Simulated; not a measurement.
# ScAl3 (Pm-3m): relaxations under a series of pressures, by script

The task is relaxations under a series of pressures, for ScAl3 (Pm-3m).

All numbers are computed with an electronic-structure code, driven from Python. Level of theory: DFT PBE, plane waves, PAW.

**1. The system**

The structure is cubic, space group Pm-3m (No. 221). Conventional cell: a = 4.088 Å, b = 4.088 Å, c = 4.088 Å, α = 90.00°, β = 90.00°, γ = 90.00°. Sc (site symmetry m-3m) is surrounded by 12 Al at 2.89 Å. Al (site symmetry 4/mmm) is surrounded by 4 Sc at 2.89 Å and 8 Al at 2.89 Å.

The script holds or builds the structure itself.

**2. The code**

Input file compress_scal3.py:

```python
# -*- coding: utf-8 -*-
import logging
import sys

import dft
import numpy as np

logging.basicConfig(stream=sys.stdout, format="%(levelname)s:%(name)s:%(message)s")
log = logging.getLogger("scal3")
log.setLevel(logging.INFO)

def edges_and_angles(cell):
    cell = np.asarray(cell)
    a, b, c = np.linalg.norm(cell, axis=1)
    cosines = cell[1] @ cell[2] / (b * c), cell[0] @ cell[2] / (a * c), cell[0] @ cell[1] / (a * b)
    return (a, b, c, *np.degrees(np.arccos(cosines)))

crystal = (
    dft.Lattice.from_parameters(4.087807, 4.087807, 4.087807, alpha=90.0, beta=90.0, gamma=90.0)
    .atom("Sc", (0.0, 0.0, 0.0))
    .atom("Al", (0.5, 0.0, 0.5))
    .atom("Al", (0.0, 0.5, 0.5))
    .atom("Al", (0.5, 0.5, 0.0))
)

model = crystal.calculation()
model = model.basis(450)
model = model.functional("pbe")
model = model.kpoints(density=4.1)
model = model.pseudopotentials("paw").occupations("Fermi-Dirac", width=0.1)

rows = []
for pressure in [-2, 0, 2, 5, 10]:
    done = model.relax(cell=True, pressure=pressure, force_tolerance=0.02).run()
    cell = done.lattice.cell_ang
    n_atoms = len(done.lattice.sites)
    volume = abs(np.linalg.det(cell)) / n_atoms
    enthalpy = done.report["free_energy_ev"] / n_atoms + pressure * volume / 160.21766
    rows.append((pressure, volume, enthalpy, *edges_and_angles(cell)))
    log.info(f"{pressure} GPa done: {volume:.4f} A^3/atom")

log.info(" P (GPa)  V (A^3/atom)  H (eV/atom)     a       b       c")
for row in rows:
    log.info("{:8.1f} {:12.4f} {:14.5f} {:7.4f} {:7.4f} {:7.4f}".format(*row[:6]))
p, v = np.array([row[0] for row in rows], float), np.array([row[1] for row in rows])
print("mean bulk modulus between rows (GPa):", np.round(-np.diff(p) / np.diff(np.log(v)), 1))
```

**3. The input behind the calls**

The package turns the script's settings into the engine's input (first run):

```yaml
crystal:
  lattice:
    a: 4.087807
    b: 4.087807
    c: 4.087807
    alpha: 90.0
    beta: 90.0
    gamma: 90.0
  atoms:
    - { symbol: Sc, position: [0.0, 0.0, 0.0] }
    - { symbol: Al, position: [0.5, 0.0, 0.5] }
    - { symbol: Al, position: [0.0, 0.5, 0.5] }
    - { symbol: Al, position: [0.5, 0.5, 0.0] }
basis:
  ecutwfc: 450.0
kpoints:
  mp_grid:
    kspacing: 0.24390243902439027
hamiltonian:
  xc: pbe
  pseudopotentials:
    kind: paw
scf:
  occupations:
    method: fermi_dirac
    width: 0.1
relax:
  f_tol: 0.02
  cell:
    p_target: -2.0
```

**4. Running it**

Command:

```bash
$ python compress_scal3.py
```

**Question.** How far does the cell shrink over this series of pressures, and what bulk modulus does the first step imply?

The runs gave:

| quantity | value |
| --- | --- |
| bulk modulus between neighbouring pressures | 83.3 to 116 GPa |
| runs compared | 5 |
| range of energy | 45.04 meV/atom |

In words: The crystal stiffens as it is compressed. The volume falls from 17.73 Å³ an atom at -2 GPa to 15.74 at 10 GPa, by 11.2 %. Between -2 and 0 GPa, -V dP/dV is about 83 GPa, a mean over that step. In run 1, the volume grew by 3.8 % over 3 moves under the -2 GPa asked, and the space group stayed Pm-3m. In run 5, over 4 moves the cell shrank by 7.9 % in volume under the 10 GPa asked, and the space group stayed Pm-3m. Notes:
- At a fixed pressure a relaxation lowers the enthalpy F + PV, while F alone can rise.
- The mesh is modest for a metal, so energies can be off by several to tens of meV an atom and pressures by half a GPa or more; differences at equal mesh fare better.
- The structure comes from a database of computed cells and needn't be a stable or known phase.
- Symmetry holds the cell in this phase, so another phase that may be stable under pressure is not reached.

**Sources of the measured values.**

Q: What is the lattice constant?
A: It is 4.103 Å at room temperature, a value quoted from earlier work [1]. Thermal expansion and zero-point motion make it larger than the static-lattice value, by roughly 0.02 Å.

Q: How stiff is the compound?
A: The bulk modulus is 91.5 ± 1.1 GPa at 298 K, quoted from earlier work on polycrystalline material with slightly more than 25% Sc [1].

Q: How does it expand on heating?
A: Dilatometry on a cast ingot homogenized at 1273 K gives a linear coefficient rising from about 1.55 × 10⁻⁵ /K at 400 K to 2.1 × 10⁻⁵ /K at 1173 K, with fluctuations in the data points [1]. Earlier measurements quoted there gave a constant coefficient from 298 to 1173 K [1].

Q: What is the enthalpy of formation?
A: From the elements at 300 K it is −0.451 eV/atom, also quoted from earlier work [1].

Q: What does the low-temperature heat capacity show?
A: A linear fit of C_P/T against T² gives an electronic coefficient of 1.04 mJ/(mol K²), apparently per mole of atoms rather than of formula units and with electron–phonon enhancement included, for a polycrystalline ingot with under 1% Al₂Sc inclusions [2].

Sources

[1] "A Combined Experimental and First-Principles Based Assessment of Finite-Temperature Thermodynamic Properties of Intermetallic Al3Sc" (2021, doi:10.3390/ma14081837)
[2] "Low temperature features in the heat capacity of unary metals and intermetallics for the example of bulk aluminum and Al$_3$Sc" (2017, arXiv:1701.06999)

Timing: 6 timed runs behind this (inputs of 4 atoms) took 2.4 to 15 s of wall time each (median 3 s), on one thread of Intel Xeon 6975P-C (Granite Rapids). The hosts were shared, and the program was a development build.
